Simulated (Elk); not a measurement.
# AgPt2 in Elk: band structure with RPBE

Aim: the band structure of AgPt2 with RPBE.

Everything below comes from runs of Elk 11.2.3 (patched build). Logs are shortened: lines on timing, memory, paths and dates and some standing lists are left out, and cuts for length are marked.

## 1. The cell of the first run

The cell holds a slab with vacuum, 6 atoms: a = 2.770 Å, b = 2.770 Å, c = 26.749 Å, α = 90.00°, β = 90.00°, γ = 120.00°.

## 2. Band structure, RPBE (the (0 0 1) slab of AgPt4, cut from the database cell, not relaxed)

Input file elk.in:

```
tasks
  0
  21

xctype
  100 117 130

rgkmax
  5

gmaxvr
  14.0

lmaxapw
  9

lmaxo
  8

nrmtscf
  1.5

nempty
  8

epspot
  1e-06

epsengy
  1e-05

maxscl
  120

stype
  3

swidth
  0.001837466

reducebf
  0.7

tforce
  .true.

plot1d
  8 80
  0.0 0.0 0.0
  0.5 0.0 0.0
  0.3333333333 0.3333333333 0.0
  0.0 0.0 0.0
  0.0 0.0 0.5
  0.5 0.0 0.5
  0.3333333333 0.3333333333 0.5
  0.0 0.0 0.5

sppath
  './'

avec
  5.23476913140 0.00000000000 0.00000000000
  -2.61738456556 4.53344305066 0.00000000000
  0.00000000000 0.00000000000 50.54913299262

atoms
  2
  'Ag.in'
  2
  0.6666666667 0.3333333333 0.2803796049   0.000 0.000 0.000
  0.3333333333 0.6666666667 0.7196203951   0.000 0.000 0.000
  'Pt.in'
  4
  0.0000000000 0.0000000000 0.3697357512   0.000 0.000 0.000
  0.3333333333 0.6666666667 0.4568007078   0.000 0.000 0.000
  0.6666666666 0.3333333333 0.5431992922   0.000 0.000 0.000
  0.0000000000 0.0000000000 0.6302642488   0.000 0.000 0.000

ngridk
  9 9 1
```

Input file Ag.in:

```
 'Ag'                                       : spsymb
 'silver'                                   : spname
  -47.0000                                  : spzn
   196631.6998                              : spmass
  0.291730E-06    2.3200    45.2731    600    : rminsp, rmt, rmaxsp, nrmt
  15                                        : nstsp
   1   0   1   2.00000  T                   : nsp, lsp, ksp, occsp, spcore
   2   0   1   2.00000  T
   2   1   1   2.00000  T
   2   1   2   4.00000  T
   3   0   1   2.00000  T
   3   1   1   2.00000  T
   3   1   2   4.00000  T
   3   2   2   4.00000  T
   3   2   3   6.00000  T
   4   0   1   2.00000  F
   4   1   1   2.00000  F
   4   1   2   4.00000  F
   4   2   2   4.00000  F
   4   2   3   6.00000  F
   5   0   1   1.00000  F
   1                                        : apword
    0.1500   0  F                           : apwe0, apwdm, apwve
   0                                        : nlx
   6                                        : nlorb
   0   2                                    : lorbl, lorbord
    0.1500   0  F                           : lorbe0, lorbdm, lorbve
    0.1500   1  F
   1   2                                    : lorbl, lorbord
    0.1500   0  F                           : lorbe0, lorbdm, lorbve
    0.1500   1  F
   2   2                                    : lorbl, lorbord
    0.1500   0  F                           : lorbe0, lorbdm, lorbve
    0.1500   1  F
   0   2                                    : lorbl, lorbord
    0.1500   0  F                           : lorbe0, lorbdm, lorbve
   -3.4920   0  T
   1   2                                    : lorbl, lorbord
    0.1500   0  F                           : lorbe0, lorbdm, lorbve
   -2.0961   0  T
   2   2                                    : lorbl, lorbord
    0.1500   0  F                           : lorbe0, lorbdm, lorbve
   -0.2735   0  T
```

Input file Pt.in:

```
 'Pt'                                       : spsymb
 'platinum'                                 : spname
  -78.0000                                  : spzn
   355605.4401                              : spmass
  0.226455E-06    2.5000    42.0382    700    : rminsp, rmt, rmaxsp, nrmt
  22                                        : nstsp
   1   0   1   2.00000  T                   : nsp, lsp, ksp, occsp, spcore
   2   0   1   2.00000  T
   2   1   1   2.00000  T
   2   1   2   4.00000  T
   3   0   1   2.00000  T
   3   1   1   2.00000  T
   3   1   2   4.00000  T
   3   2   2   4.00000  T
   3   2   3   6.00000  T
   4   0   1   2.00000  T
   4   1   1   2.00000  T
   4   1   2   4.00000  T
   4   2   2   4.00000  T
   4   2   3   6.00000  T
   4   3   3   6.00000  F
   4   3   4   8.00000  F
   5   0   1   2.00000  T
   5   1   1   2.00000  F
   5   1   2   4.00000  F
   5   2   2   4.00000  F
   5   2   3   5.00000  F
   6   0   1   1.00000  F
   1                                        : apword
    0.1500   0  F                           : apwe0, apwdm, apwve
   0                                        : nlx
   7                                        : nlorb
   0   2                                    : lorbl, lorbord
    0.1500   0  F                           : lorbe0, lorbdm, lorbve
    0.1500   1  F
   1   2                                    : lorbl, lorbord
    0.1500   0  F                           : lorbe0, lorbdm, lorbve
    0.1500   1  F
   2   2                                    : lorbl, lorbord
    0.1500   0  F                           : lorbe0, lorbdm, lorbve
    0.1500   1  F
   3   2                                    : lorbl, lorbord
    0.1500   0  F                           : lorbe0, lorbdm, lorbve
    0.1500   1  F
   3   2                                    : lorbl, lorbord
    0.1500   0  F                           : lorbe0, lorbdm, lorbve
   -2.5235   0  T
   1   2                                    : lorbl, lorbord
    0.1500   0  F                           : lorbe0, lorbdm, lorbve
   -1.9151   0  T
   2   2                                    : lorbl, lorbord
    0.1500   0  F                           : lorbe0, lorbdm, lorbve
   -0.2143   0  T
```

Potentials or basis: APW+lo.

On the command line:

```console
$ OMP_NUM_THREADS=8 elk
```

INFO.OUT:

```text
┌─────────────────────────┐
│ Elk code version 11.2.3 │
└─────────────────────────┘

All units are atomic (Hartree, Bohr, etc.)

┌─────────────────────────────────────────────────┐
│ Ground-state run starting from atomic densities │
└─────────────────────────────────────────────────┘

Lattice vectors :
   5.234769131       0.000000000       0.000000000
  -2.617384566       4.533443051       0.000000000
   0.000000000       0.000000000       50.54913299

Reciprocal lattice vectors :
   1.200279353      0.6929816076      -0.000000000
   0.000000000       1.385963215       0.000000000
   0.000000000      -0.000000000      0.1242985772

Unit cell volume      :    1199.608152
Brillouin zone volume :   0.2067760319

Muffin-tin inner radius fraction :   0.1000000000E-01

Nuclei treated as point charges

Species : 1 (Ag)
 parameters loaded from : Ag.in
 name : silver
 nuclear charge    :   -47.00000000
 electronic charge :    47.00000000
 atomic mass :    196631.6998
 muffin-tin radius :    2.320000000
 number of radial points in muffin-tin :    897
 inner part over the whole radius :   0.9860769152E-02
 number on inner part of muffin-tin    :    643
 approximate nuclear radius :   0.8648227117E-04
 number of mesh points to nuclear radius :    336
 atomic positions (lattice), magnetic fields (Cartesian) :
  1 :   0.16666667  0.33333333  0.28037960    0.00000000  0.00000000  0.00000000
  2 :  -0.16666667 -0.33333333 -0.28037960    0.00000000  0.00000000  0.00000000

Species : 2 (Pt)
 parameters loaded from : Pt.in
 name : platinum
 nuclear charge    :   -78.00000000
 electronic charge :    78.00000000
 atomic mass :    355605.4401
 muffin-tin radius :    2.500000000
 number of radial points in muffin-tin :   1049
 inner part over the whole radius :   0.9896323679E-02
 number on inner part of muffin-tin    :    758
 approximate nuclear radius :   0.1029052813E-03
 number of mesh points to nuclear radius :    412
 atomic positions (lattice), magnetic fields (Cartesian) :
  1 :   0.50000000  0.00000000  0.36973575    0.00000000  0.00000000  0.00000000
  2 :  -0.16666667 -0.33333333  0.45680071    0.00000000  0.00000000  0.00000000
  3 :   0.16666667  0.33333333 -0.45680071    0.00000000  0.00000000  0.00000000
  4 :   0.50000000  0.00000000 -0.36973575    0.00000000  0.00000000  0.00000000

Total number of atoms per unit cell :    6
Total muffin-tin volume :    366.4116418
 ratio of muffin-tin to unit cell volume :   0.3054427742

Spin treatment :
 spin-unpolarised

Number of Bravais lattice symmetries :   24
Number of crystal symmetries         :   12
Crystal has inversion symmetry
Real symmetric eigensolver will be used

k-point grid :      9     9     1
k-point offset :    0.000000000       0.000000000       0.000000000
k-point set is reduced with full crystal symmetry group
Total number of k-points :       12

Muffin-tin radius times maximum |G+k| :    5.000000000
 using average radius
Maximum |G+k| for APW functions       :    2.049180328
Maximum (1/2)|G+k|²                   :    2.099570008
Maximum |G| for potential and density :    14.00000000
Constant for pseudocharge density :    9
 order of it for each species :   16  16
 order of it for pair densities of each species (exact exchange by exxq0 0: 18) :    4   4
Radial integration step length :    1

G-vector grid sizes :     24    24   240
Number of G-vectors :    55587
[... 81 lines left out ...]
   atom 4                    :    76.13088493     (  0.8185979071E-03)
 total in muffin-tins        :    394.0602493
 total calculated charge     :    405.9963552
 total charge                :    406.0000000
 error                       :   0.3644781754E-02

┌─────────────────┐
│ Loop number : 2 │
└─────────────────┘

Energies :
 Fermi                       :     0.25723734641202E-01
 sum of occupied eigenvalues :     -51815.452729222
 electron kinetic            :      95539.959944699
 core electron kinetic       :      91883.993334743
 Coulomb                     :     -178236.00445309
 Coulomb potential           :     -145125.36124599
 nuclear-nuclear             :      42972.973850678
 electron-nuclear            :     -297420.70854038
 Madelung                    :     -105673.32383009
 xc potential                :     -2230.0514279355
 exchange                    :     -1704.4845465351
 correlation                 :     -24.273689787723
 electron entropic           :    -0.16775409684560E-02
 total energy                :     -84424.804422250
[... 12 lines left out ...]
 interstitial                :    11.92179334
 muffin-tins (core leakage)
  species : 1 (Ag)
   atom 1                    :    44.80825691     ( -0.1099853396E-05)
   atom 2                    :    44.80825691     ( -0.1099853396E-05)
  species : 2 (Pt)
   atom 1                    :    76.13065690     (  0.8167599663E-03)
   atom 2                    :    76.10018952     (  0.8209782247E-03)
   atom 3                    :    76.10018952     (  0.8209782247E-03)
   atom 4                    :    76.13065690     (  0.8167599663E-03)
 total in muffin-tins        :    394.0782067
 total calculated charge     :    405.9963668
 total charge                :    406.0000000
 error                       :   0.3633202995E-02

RMS change in Kohn-Sham potential (target) :   0.2241658836     (  0.1000000000E-05)
Absolute change in total energy (target)   :   0.1802326506     (  0.1000000000E-04)

[... 22 loops left out; their totals and residuals stand in TOTENERGY.OUT and RMSDVS.OUT ...]

┌──────────────────┐
│ Loop number : 25 │
└──────────────────┘

Energies :
 Fermi                       :     0.77241937874267E-01
 sum of occupied eigenvalues :     -51805.288204366
 electron kinetic            :      95573.714409108
 core electron kinetic       :      91883.197452193
 Coulomb                     :     -178265.59759021
 Coulomb potential           :     -145118.09314464
 nuclear-nuclear             :      42972.973850678
 electron-nuclear            :     -297488.79785451
 Madelung                    :     -105706.55101789
 xc potential                :     -2260.9094688352
 exchange                    :     -1706.6289350240
 correlation                 :     -24.275729693033
 electron entropic           :    -0.13709941747488E-02
 total energy                :     -84422.789216809
[... 12 lines left out ...]
 interstitial                :    10.63541238
 muffin-tins (core leakage)
  species : 1 (Ag)
   atom 1                    :    45.06129860     ( -0.1100306527E-05)
   atom 2                    :    45.06129860     ( -0.1100306527E-05)
  species : 2 (Pt)
   atom 1                    :    76.29761920     (  0.7360183307E-03)
   atom 2                    :    76.32337602     (  0.7370718120E-03)
   atom 3                    :    76.32337602     (  0.7370718120E-03)
   atom 4                    :    76.29761920     (  0.7360183307E-03)
 total in muffin-tins        :    395.3645876
 total calculated charge     :    405.9967013
 total charge                :    406.0000000
 error                       :   0.3298671914E-02

RMS change in Kohn-Sham potential (target) :   0.1785631033E-07 (  0.1000000000E-05)
Absolute change in total energy (target)   :   0.6596499588E-05 (  0.1000000000E-04)

Convergence targets achieved

┌──────────────────┐
│ Loop number : 26 │
└──────────────────┘

Energies :
 Fermi                       :     0.77241936496527E-01
 sum of occupied eigenvalues :     -51805.288204638
 electron kinetic            :      95573.714409214
 core electron kinetic       :      91883.197452300
 Coulomb                     :     -178265.59759021
 Coulomb potential           :     -145118.09313573
 nuclear-nuclear             :      42972.973850678
 electron-nuclear            :     -297488.79786346
 Madelung                    :     -105706.55102234
 xc potential                :     -2260.9094781255
 exchange                    :     -1706.6289350252
 correlation                 :     -24.275729692853
 electron entropic           :    -0.13709942333169E-02
 total energy                :     -84422.789216705
[... 12 lines left out ...]
 interstitial                :    10.63541237
 muffin-tins (core leakage)
  species : 1 (Ag)
   atom 1                    :    45.06129859     ( -0.1100306399E-05)
   atom 2                    :    45.06129859     ( -0.1100306399E-05)
  species : 2 (Pt)
   atom 1                    :    76.29761917     (  0.7360183302E-03)
   atom 2                    :    76.32337605     (  0.7370718111E-03)
   atom 3                    :    76.32337605     (  0.7370718111E-03)
   atom 4                    :    76.29761917     (  0.7360183302E-03)
 total in muffin-tins        :    395.3645876
 total calculated charge     :    405.9967013
 total charge                :    406.0000000
 error                       :   0.3298671917E-02

┌──────────────────────────────┐
│ Self-consistent loop stopped │
└──────────────────────────────┘

Warning : core states of species 2 leak from the muffin-tin :   0.7370718111E-03

Warning : degenerate sets left as the solver has them : 2

Wrote STATE.OUT

Warning : forces can be off the total's slope at a low rgkmax or by a GGA

Forces :
 species :    1 (Ag)
  atom :    1
   Hellmann-Feynman          :    -0.00000000    0.00000000    1.03370473
   IBS                       :     0.00000000   -0.00000000   -1.02544568
   total force               :    -0.00000000   -0.00000000    0.00825905
   total magnitude           :     0.00825905
  atom :    2
   Hellmann-Feynman          :     0.00000000   -0.00000000   -1.03370473
   IBS                       :    -0.00000000    0.00000000    1.02544568
   total force               :     0.00000000    0.00000000   -0.00825905
   total magnitude           :     0.00825905
 species :    2 (Pt)
  atom :    1
   Hellmann-Feynman          :     0.00000000    0.00000000    0.61851316
   IBS                       :    -0.00000000   -0.00000000   -0.62042318
   total force               :    -0.00000000   -0.00000000   -0.00191002
   total magnitude           :     0.00191002
  atom :    2
   Hellmann-Feynman          :    -0.00000000   -0.00000000   -0.01149230
   IBS                       :     0.00000000    0.00000000    0.01293914
   total force               :    -0.00000000    0.00000000    0.00144685
   total magnitude           :     0.00144685
  atom :    3
   Hellmann-Feynman          :    -0.00000000    0.00000000    0.01149230
   IBS                       :     0.00000000   -0.00000000   -0.01293914
   total force               :     0.00000000   -0.00000000   -0.00144685
   total magnitude           :     0.00144685
  atom :    4
   Hellmann-Feynman          :    -0.00000000   -0.00000000   -0.61851316
   IBS                       :     0.00000000    0.00000000    0.62042318
   total force               :    -0.00000000   -0.00000000    0.00191002
   total magnitude           :     0.00191002
```

It took 39 s on 8 threads of Arm Neoverse V2, shared host; peak memory 0.75 GiB.


What came out:

```yaml
Free_energy: -2297261.1253 eV
Largest_force: 0.425 eV/Å
Band_gap_along_the_path: none (metal or under the smearing width)
Density_of_states_at_the_Fermi_level: 4.35 states/eV per cell
```

Caveat: the basis is light, so values aren't converged; with lmaxo under 10 this program's forces and energies of distorted or low-symmetry cells aren't converged; spin-orbit coupling is left out, which moves the levels of the heavy elements; forces at this basis size can be off by some per cent; some core charge leaks from the spheres.
